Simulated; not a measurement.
**CH4Cl2Si: Born-Oppenheimer dynamics**

Aim: follow CH4Cl2Si for 20 steps with a Nosé-Hoover thermostat (1500 K) and see how far bonds stretch and how energy moves between motion and potential.

Method: PBE/6-31G* with D3(BJ) with three-body dispersion; program: unnamed code, Gaussian basis.

**1. Structure used throughout**

An earlier PBE0-D4/def2-TZVP relaxation fixed the geometry.

8 atoms, charge 0, spin multiplicity 1.

Atoms are counted from 1 here; the program's logs count them from 0.

Bond lengths: Cl1–C2 1.787 Å, C2–Si3 1.873 Å, C2–H5 1.090 Å, C2–H6 1.090 Å, Si3–Cl4 2.058 Å, Si3–H7 1.479 Å, Si3–H8 1.479 Å. Angles: Cl1–C2–Si3 106.4°, Cl1–C2–H5 108.1°, Cl1–C2–H6 108.1°, Si3–C2–H5 112.5°, Si3–C2–H6 112.5°, H5–C2–H6 108.9°, C2–Si3–Cl4 108.5°, C2–Si3–H7 109.9°, C2–Si3–H8 109.9°, Cl4–Si3–H7 108.5°, Cl4–Si3–H8 108.5°, H7–Si3–H8 111.4°.

**2. Dynamics**

Input file in.yaml:

```yaml
crystal:
  periodic: [false, false, false]
  atoms:
    - {symbol: Cl, position_ang: [-1.657564, 1.497262, -0.153719]}
    - {symbol: C, position_ang: [0.041688, 0.948375, -0.208052]}
    - {symbol: Si, position_ang: [0.016682, -0.885307, 0.174600]}
    - {symbol: Cl, position_ang: [1.950836, -1.588185, 0.128936]}
    - {symbol: H, position_ang: [0.606421, 1.521046, 0.527330]}
    - {symbol: H, position_ang: [0.435376, 1.162637, -1.201413]}
    - {symbol: H, position_ang: [-0.532796, -1.109545, 1.528989]}
    - {symbol: H, position_ang: [-0.768443, -1.603283, -0.852370]}
basis:
  gaussian: {orbitals: "6-31G*"}
hamiltonian: {xc: {name: PBE}, dispersion: d3bjatm}
md: {timestep: 1 fs, n_steps: 20, ensemble: nvt_nose_hoover, temperature: 1500, initial_velocities: maxwell_boltzmann, seed: 525}
```

On the command line:

```sh
$ dft run in.yaml --threads 2 --pin off --events-out ev --progress --plain --max-ram 4352MiB
```

The program printed:

```text
Functional definition: PBE
  name "PBE"
  cite "Perdew, Burke & Ernzerhof, Phys. Rev. Lett. 77, 3865 (1996) doi:10.1103/PhysRevLett.77.3865"
  parent pbe
  parameter kappa = 0.804
  parameter beta = 0.06672455060314922
  exchange = pbe_x(kappa = kappa, mu = beta*pi^2/3)
  correlation = pbe_c(beta = beta)
1003 factors; their error is unknown
mean field evaluation 1: about -34005.3497 eV, gradient 3.9e1 eV
mean field evaluation 2: about -33999.9078 eV, gradient 5.8e1 eV
mean field evaluation 4: about -34009.0854 eV, gradient 1.9e0 eV
mean field evaluation 8: about -34009.0982 eV, gradient 3.3e-2 eV
mean field evaluation 16: about -34009.0320 eV, gradient 2.0e-5 eV
mean field -34009.03199313 eV, -1249.8088735977 hartree, gradient 2.0e-5 eV, S^2 0.000000; 0 other end points of the search recorded, 0 dependent functions left out
the calculation of the forces begins
reference -34009.03202357 eV, -1249.8088747164 hartree; 29, 29 occupied and 51, 51 virtual orbitals, 1003 factors
md step     0: t =     0.00 fs  T =  1500.0 K  F+E_penalty+E_count = -34009.23708852 eV  E_kin = 1.163340 eV  conserved = -34008.07374852 eV  (25 SCF iters)
these checks for a lower state are left out or cut short: starts, cluster_reference, orbital_swaps, neighbouring_geometries, increment
1003 factors; their error is unknown
mean field -34008.95456744 eV, -1249.8060282561 hartree, gradient 8.2e-6 eV, S^2 0.000000; 0 other end points of the search recorded, 0 dependent functions left out
the calculation of the forces begins
reference -34008.95459798 eV, -1249.8060293786 hartree; 29, 29 occupied and 51, 51 virtual orbitals, 1003 factors
md step     1: t =     1.00 fs  T =  1406.4 K  F+E_penalty+E_count = -34009.15980607 eV  E_kin = 1.090721 eV  conserved = -34008.06908629 eV  (27 SCF iters, 3 dispersion substeps)
these checks for a lower state are left out or cut short: starts, cluster_reference, orbital_swaps, neighbouring_geometries, increment
1003 factors; their error is unknown
mean field -34008.81675674 eV, -1249.8009638061 hartree, gradient 8.5e-6 eV, S^2 0.000000; 0 other end points of the search recorded, 0 dependent functions left out
the calculation of the forces begins
reference -34008.81678732 eV, -1249.8009649300 hartree; 29, 29 occupied and 51, 51 virtual orbitals, 1003 factors
md step     2: t =     2.00 fs  T =  1237.8 K  F+E_penalty+E_count = -34009.02198265 eV  E_kin = 0.959984 eV  conserved = -34008.06201577 eV  (27 SCF iters, 3 dispersion substeps)
these checks for a lower state are left out or cut short: starts, cluster_reference, orbital_swaps, neighbouring_geometries, increment
1003 factors; their error is unknown
mean field evaluation 32: about -34008.7743 eV, gradient 1.5e0 eV
mean field -34008.71866740 eV, -1249.7973590897 hartree, gradient 8.6e-6 eV, S^2 0.000000; 0 other end points of the search recorded, 0 dependent functions left out
the calculation of the forces begins
reference -34008.71869794 eV, -1249.7973602117 hartree; 29, 29 occupied and 51, 51 virtual orbitals, 1003 factors
md step     3: t =     3.00 fs  T =  1110.4 K  F+E_penalty+E_count = -34008.92370881 eV  E_kin = 0.861191 eV  conserved = -34008.06257940 eV  (27 SCF iters, 3 dispersion substeps)
these checks for a lower state are left out or cut short: starts, cluster_reference, orbital_swaps, neighbouring_geometries, increment
1003 factors; their error is unknown
mean field -34008.65771457 eV, -1249.7951191144 hartree, gradient 8.5e-6 eV, S^2 0.000000; 0 other end points of the search recorded, 0 dependent functions left out
the calculation of the forces begins
reference -34008.65774499 eV, -1249.7951202323 hartree; 29, 29 occupied and 51, 51 virtual orbitals, 1003 factors
md step     4: t =     4.00 fs  T =  1026.3 K  F+E_penalty+E_count = -34008.86244028 eV  E_kin = 0.795977 eV  conserved = -34008.06660835 eV  (27 SCF iters, 3 dispersion substeps)
these checks for a lower state are left out or cut short: starts, cluster_reference, orbital_swaps, neighbouring_geometries, increment
1003 factors; their error is unknown
mean field -34008.57582566 eV, -1249.7921097525 hartree, gradient 8.3e-6 eV, S^2 0.000000; 0 other end points of the search recorded, 0 dependent functions left out
the calculation of the forces begins
reference -34008.57585595 eV, -1249.7921108655 hartree; 29, 29 occupied and 51, 51 virtual orbitals, 1003 factors
md step     5: t =     5.00 fs  T =   919.3 K  F+E_penalty+E_count = -34008.78020485 eV  E_kin = 0.712954 eV  conserved = -34008.06751914 eV  (29 SCF iters, 3 dispersion substeps)
these checks for a lower state are left out or cut short: starts, cluster_reference, orbital_swaps, neighbouring_geometries, increment
1003 factors; their error is unknown
mean field -34008.45399891 eV, -1249.7876327019 hartree, gradient 8.4e-6 eV, S^2 0.000000; 0 other end points of the search recorded, 0 dependent functions left out
the calculation of the forces begins
reference -34008.45402912 eV, -1249.7876338122 hartree; 29, 29 occupied and 51, 51 virtual orbitals, 1003 factors
md step     6: t =     6.00 fs  T =   764.1 K  F+E_penalty+E_count = -34008.65810416 eV  E_kin = 0.592588 eV  conserved = -34008.06594151 eV  (29 SCF iters, 3 dispersion substeps)
these checks for a lower state are left out or cut short: starts, cluster_reference, orbital_swaps, neighbouring_geometries, increment
1003 factors; their error is unknown
mean field evaluation 64: about -34008.3159 eV, gradient 1.2e-3 eV
mean field -34008.31592017 eV, -1249.7825584018 hartree, gradient 8.5e-6 eV, S^2 0.000000; 0 other end points of the search recorded, 0 dependent functions left out
the calculation of the forces begins
reference -34008.31595038 eV, -1249.7825595119 hartree; 29, 29 occupied and 51, 51 virtual orbitals, 1003 factors
md step     7: t =     7.00 fs  T =   590.2 K  F+E_penalty+E_count = -34008.51986462 eV  E_kin = 0.457725 eV  conserved = -34008.06274227 eV  (29 SCF iters, 3 dispersion substeps)
these checks for a lower state are left out or cut short: starts, cluster_reference, orbital_swaps, neighbouring_geometries, increment
1003 factors; their error is unknown
mean field -34008.21345409 eV, -1249.7787928426 hartree, gradient 8.7e-6 eV, S^2 0.000000; 0 other end points of the search recorded, 0 dependent functions left out
the calculation of the forces begins
reference -34008.21348431 eV, -1249.7787939533 hartree; 29, 29 occupied and 51, 51 virtual orbitals, 1003 factors
md step     8: t =     8.00 fs  T =   463.0 K  F+E_penalty+E_count = -34008.41732658 eV  E_kin = 0.359065 eV  conserved = -34008.05905143 eV  (28 SCF iters, 3 dispersion substeps)
these checks for a lower state are left out or cut short: starts, cluster_reference, orbital_swaps, neighbouring_geometries, increment
1003 factors; their error is unknown
mean field -34008.20024577 eV, -1249.7783074461 hartree, gradient 8.7e-6 eV, S^2 0.000000; 0 other end points of the search recorded, 0 dependent functions left out
the calculation of the forces begins
reference -34008.20027599 eV, -1249.7783085567 hartree; 29, 29 occupied and 51, 51 virtual orbitals, 1003 factors
md step     9: t =     9.00 fs  T =   445.2 K  F+E_penalty+E_count = -34008.40410384 eV  E_kin = 0.345302 eV  conserved = -34008.05980197 eV  (28 SCF iters, 3 dispersion substeps)
these checks for a lower state are left out or cut short: starts, cluster_reference, orbital_swaps, neighbouring_geometries, increment
1003 factors; their error is unknown
mean field -34008.26317152 eV, -1249.7806199246 hartree, gradient 8.5e-6 eV, S^2 0.000000; 0 other end points of the search recorded, 0 dependent functions left out
the calculation of the forces begins
reference -34008.26320174 eV, -1249.7806210352 hartree; 29, 29 occupied and 51, 51 virtual orbitals, 1003 factors
md step    10: t =    10.00 fs  T =   519.2 K  F+E_penalty+E_count = -34008.46706072 eV  E_kin = 0.402681 eV  conserved = -34008.06565742 eV  (28 SCF iters, 3 dispersion substeps)
these checks for a lower state are left out or cut short: starts, cluster_reference, orbital_swaps, neighbouring_geometries, increment
1003 factors; their error is unknown
mean field -34008.31977786 eV, -1249.7827001693 hartree, gradient 8.5e-6 eV, S^2 0.000000; 0 other end points of the search recorded, 0 dependent functions left out
the calculation of the forces begins
reference -34008.31980814 eV, -1249.7827012821 hartree; 29, 29 occupied and 51, 51 virtual orbitals, 1003 factors
md step    11: t =    11.00 fs  T =   588.9 K  F+E_penalty+E_count = -34008.52372246 eV  E_kin = 0.456750 eV  conserved = -34008.06862522 eV  (28 SCF iters, 3 dispersion substeps)
these checks for a lower state are left out or cut short: starts, cluster_reference, orbital_swaps, neighbouring_geometries, increment
1003 factors; their error is unknown
mean field evaluation 96: about -34008.3982 eV, gradient 1.0e-2 eV
mean field -34008.33119977 eV, -1249.7831199168 hartree, gradient 8.7e-6 eV, S^2 0.000000; 0 other end points of the search recorded, 0 dependent functions left out
the calculation of the forces begins
reference -34008.33123015 eV, -1249.7831210332 hartree; 29, 29 occupied and 51, 51 virtual orbitals, 1003 factors
md step    12: t =    12.00 fs  T =   610.3 K  F+E_penalty+E_count = -34008.53517588 eV  E_kin = 0.473336 eV  conserved = -34008.06395479 eV  (28 SCF iters, 3 dispersion substeps)
these checks for a lower state are left out or cut short: starts, cluster_reference, orbital_swaps, neighbouring_geometries, increment
1003 factors; their error is unknown
mean field -34008.36486374 eV, -1249.7843570449 hartree, gradient 8.8e-6 eV, S^2 0.000000; 0 other end points of the search recorded, 0 dependent functions left out
the calculation of the forces begins
reference -34008.36489420 eV, -1249.7843581641 hartree; 29, 29 occupied and 51, 51 virtual orbitals, 1003 factors
md step    13: t =    13.00 fs  T =   660.2 K  F+E_penalty+E_count = -34008.56877991 eV  E_kin = 0.511990 eV  conserved = -34008.05945364 eV  (28 SCF iters, 3 dispersion substeps)
these checks for a lower state are left out or cut short: starts, cluster_reference, orbital_swaps, neighbouring_geometries, increment
1003 factors; their error is unknown
mean field -34008.48245129 eV, -1249.7886783076 hartree, gradient 9.0e-6 eV, S^2 0.000000; 0 other end points of the search recorded, 0 dependent functions left out
the calculation of the forces begins
reference -34008.48248177 eV, -1249.7886794279 hartree; 29, 29 occupied and 51, 51 virtual orbitals, 1003 factors
md step    14: t =    14.00 fs  T =   807.4 K  F+E_penalty+E_count = -34008.68615692 eV  E_kin = 0.626170 eV  conserved = -34008.06334905 eV  (29 SCF iters, 3 dispersion substeps)
these checks for a lower state are left out or cut short: starts, cluster_reference, orbital_swaps, neighbouring_geometries, increment
1003 factors; their error is unknown
mean field -34008.63128947 eV, -1249.7941480096 hartree, gradient 9.0e-6 eV, S^2 0.000000; 0 other end points of the search recorded, 0 dependent functions left out
the calculation of the forces begins
reference -34008.63131995 eV, -1249.7941491299 hartree; 29, 29 occupied and 51, 51 virtual orbitals, 1003 factors
md step    15: t =    15.00 fs  T =   993.7 K  F+E_penalty+E_count = -34008.83462864 eV  E_kin = 0.770669 eV  conserved = -34008.06824435 eV  (29 SCF iters, 3 dispersion substeps)
these checks for a lower state are left out or cut short: starts, cluster_reference, orbital_swaps, neighbouring_geometries, increment
1003 factors; their error is unknown
mean field evaluation 128: about -34008.7355 eV, gradient 9.2e-6 eV
mean field -34008.73549191 eV, -1249.7979773789 hartree, gradient 9.2e-6 eV, S^2 0.000000; 0 other end points of the search recorded, 0 dependent functions left out
the calculation of the forces begins
reference -34008.73552240 eV, -1249.7979784992 hartree; 29, 29 occupied and 51, 51 virtual orbitals, 1003 factors
md step    16: t =    16.00 fs  T =  1128.1 K  F+E_penalty+E_count = -34008.93836472 eV  E_kin = 0.874924 eV  conserved = -34008.06886897 eV  (27 SCF iters, 3 dispersion substeps)
these checks for a lower state are left out or cut short: starts, cluster_reference, orbital_swaps, neighbouring_geometries, increment
1003 factors; their error is unknown
mean field -34008.77815062 eV, -1249.7995450575 hartree, gradient 8.8e-6 eV, S^2 0.000000; 0 other end points of the search recorded, 0 dependent functions left out
the calculation of the forces begins
reference -34008.77818111 eV, -1249.7995461781 hartree; 29, 29 occupied and 51, 51 virtual orbitals, 1003 factors
1003 factors; their error is unknown
mean field -34008.77815062 eV, -1249.7995450575 hartree, gradient 1.2e-5 eV, S^2 0.000000; 1 other end points of the search recorded, 0 dependent functions left out
the calculation of the forces begins
reference -34008.77818111 eV, -1249.7995461781 hartree; 29, 29 occupied and 51, 51 virtual orbitals, 1003 factors
md step    17: t =    17.00 fs  T =  1185.9 K  F+E_penalty+E_count = -34008.98051528 eV  E_kin = 0.919763 eV  conserved = -34008.06747486 eV  (26 SCF iters, 3 dispersion substeps)
these checks for a lower state are left out or cut short: starts, cluster_reference, orbital_swaps, neighbouring_geometries, increment
1003 factors; their error is unknown
mean field evaluation 160: about -34008.7810 eV, gradient 9.6e-6 eV
mean field -34008.78098208 eV, -1249.7996491118 hartree, gradient 9.7e-6 eV, S^2 0.000000; 0 other end points of the search recorded, 0 dependent functions left out
the calculation of the forces begins
reference -34008.78101258 eV, -1249.7996502327 hartree; 29, 29 occupied and 51, 51 virtual orbitals, 1003 factors
md step    18: t =    18.00 fs  T =  1193.8 K  F+E_penalty+E_count = -34008.98280318 eV  E_kin = 0.925836 eV  conserved = -34008.06506130 eV  (29 SCF iters, 3 dispersion substeps)
these checks for a lower state are left out or cut short: starts, cluster_reference, orbital_swaps, neighbouring_geometries, increment
1003 factors; their error is unknown
mean field -34008.78393409 eV, -1249.7997575960 hartree, gradient 9.7e-6 eV, S^2 0.000000; 0 other end points of the search recorded, 0 dependent functions left out
the calculation of the forces begins
reference -34008.78396460 eV, -1249.7997587172 hartree; 29, 29 occupied and 51, 51 virtual orbitals, 1003 factors
md step    19: t =    19.00 fs  T =  1201.1 K  F+E_penalty+E_count = -34008.98515744 eV  E_kin = 0.931502 eV  conserved = -34008.06317111 eV  (28 SCF iters, 3 dispersion substeps)
these checks for a lower state are left out or cut short: starts, cluster_reference, orbital_swaps, neighbouring_geometries, increment
1003 factors; their error is unknown
mean field -34008.81298185 eV, -1249.8008250815 hartree, gradient 9.6e-6 eV, S^2 0.000000; 0 other end points of the search recorded, 0 dependent functions left out
the calculation of the forces begins
reference -34008.81301237 eV, -1249.8008262033 hartree; 29, 29 occupied and 51, 51 virtual orbitals, 1003 factors
1003 factors; their error is unknown
mean field evaluation 192: about -34008.8130 eV, gradient 1.5e-4 eV
mean field -34008.81298185 eV, -1249.8008250815 hartree, gradient 1.2e-5 eV, S^2 0.000000; 1 other end points of the search recorded, 0 dependent functions left out
the calculation of the forces begins
reference -34008.81301237 eV, -1249.8008262033 hartree; 29, 29 occupied and 51, 51 virtual orbitals, 1003 factors
md step    20: t =    20.00 fs  T =  1235.7 K  F+E_penalty+E_count = -34009.01357833 eV  E_kin = 0.958396 eV  conserved = -34008.06618462 eV  (26 SCF iters, 3 dispersion substeps)
Total energy: -34009.01360885 eV, -1249.8081979880 hartree
Atom 0 at    -1.729233     1.452247    -0.195053 Å, force     0.637541     0.094981     0.115272 eV/Å
Atom 1 at     0.091726     1.124107    -0.127026 Å, force    -0.731651    -1.325687    -2.285855 eV/Å
Atom 2 at     0.080007    -0.784330     0.217451 Å, force    -0.873095     0.040127     0.308478 eV/Å
Atom 3 at     1.959187    -1.701259     0.097434 Å, force    -0.121629     0.228053     0.229950 eV/Å
Atom 4 at     0.510647     1.594482     0.715230 Å, force     0.592696     1.229998     1.275284 eV/Å
Atom 5 at     0.543535     1.489021    -1.111659 Å, force    -0.426947    -0.477953     1.203231 eV/Å
Atom 6 at    -0.673335    -0.960257     1.575859 Å, force     0.853687     0.109553    -0.691037 eV/Å
Atom 7 at    -0.774070    -1.500001    -0.774724 Å, force     0.069397     0.100928    -0.155323 eV/Å
Dipole moment:     0.099992     0.205460     0.013598 e Å
```

It took 49 s on 2 threads of Intel Xeon Platinum 8259CL at 2.50GHz, shared host; peak memory 0.4 GiB.

**3. The trajectory**

Every 1 steps, with energies from the start:

```csv
time (fs),T (K),potential (meV),conserved (meV),Cl1–C2 (Å)
0.0,1500,0.0,0.00,1.787
1.0,1406,77.3,4.66,1.770
2.0,1238,215.1,11.73,1.754
3.0,1110,313.4,11.17,1.738
4.0,1026,374.6,7.14,1.725
5.0,919,456.9,6.23,1.713
6.0,764,579.0,7.81,1.705
7.0,590,717.2,11.01,1.699
8.0,463,819.8,14.70,1.697
9.0,445,833.0,13.95,1.698
10.0,519,770.0,8.09,1.702
11.0,589,713.4,5.12,1.709
12.0,610,701.9,9.79,1.719
13.0,660,668.3,14.30,1.730
14.0,807,550.9,10.40,1.744
15.0,994,402.5,5.51,1.759
16.0,1128,298.7,4.88,1.775
17.0,1186,256.6,6.27,1.793
18.0,1194,254.3,8.69,1.813
19.0,1201,251.9,10.58,1.832
20.0,1236,223.5,7.56,1.852
```

Positions (Å) and forces (eV/Å) at 20.0 fs:

```xyz
8

Cl   -1.729    1.452   -0.195    0.638    0.095    0.115
C     0.092    1.124   -0.127   -0.732   -1.326   -2.286
Si    0.080   -0.784    0.217   -0.873    0.040    0.308
Cl    1.959   -1.701    0.097   -0.122    0.228    0.230
H     0.511    1.594    0.715    0.593    1.230    1.275
H     0.544    1.489   -1.112   -0.427   -0.478    1.203
H    -0.673   -0.960    1.576    0.854    0.110   -0.691
H    -0.774   -1.500   -0.775    0.069    0.101   -0.155
```

**4. What came out**

| quantity | value |
| --- | --- |
| length | 20 steps of 1.0 fs |
| temperature, first and last frame | 1500, 1236 K |
| temperature, second half | mean 920 K, from 519 to 1236 K |
| swing of the potential | 833 meV |
| largest change of the conserved energy | 14.70 meV |
| range of Cl1–C2 | 1.697 to 1.852 Å |

**Reading.** The temperature starts at 1500 K and ranges from 445 to 1500 K; in so small a system it swings widely. The conserved energy moves by 14.70 meV, 1.8 % of the potential's swing, so the step is short enough for this stretch. Cl1–C2 swings most, by 0.15 Å; no bond breaks. A run of 20 fs gives no averages.
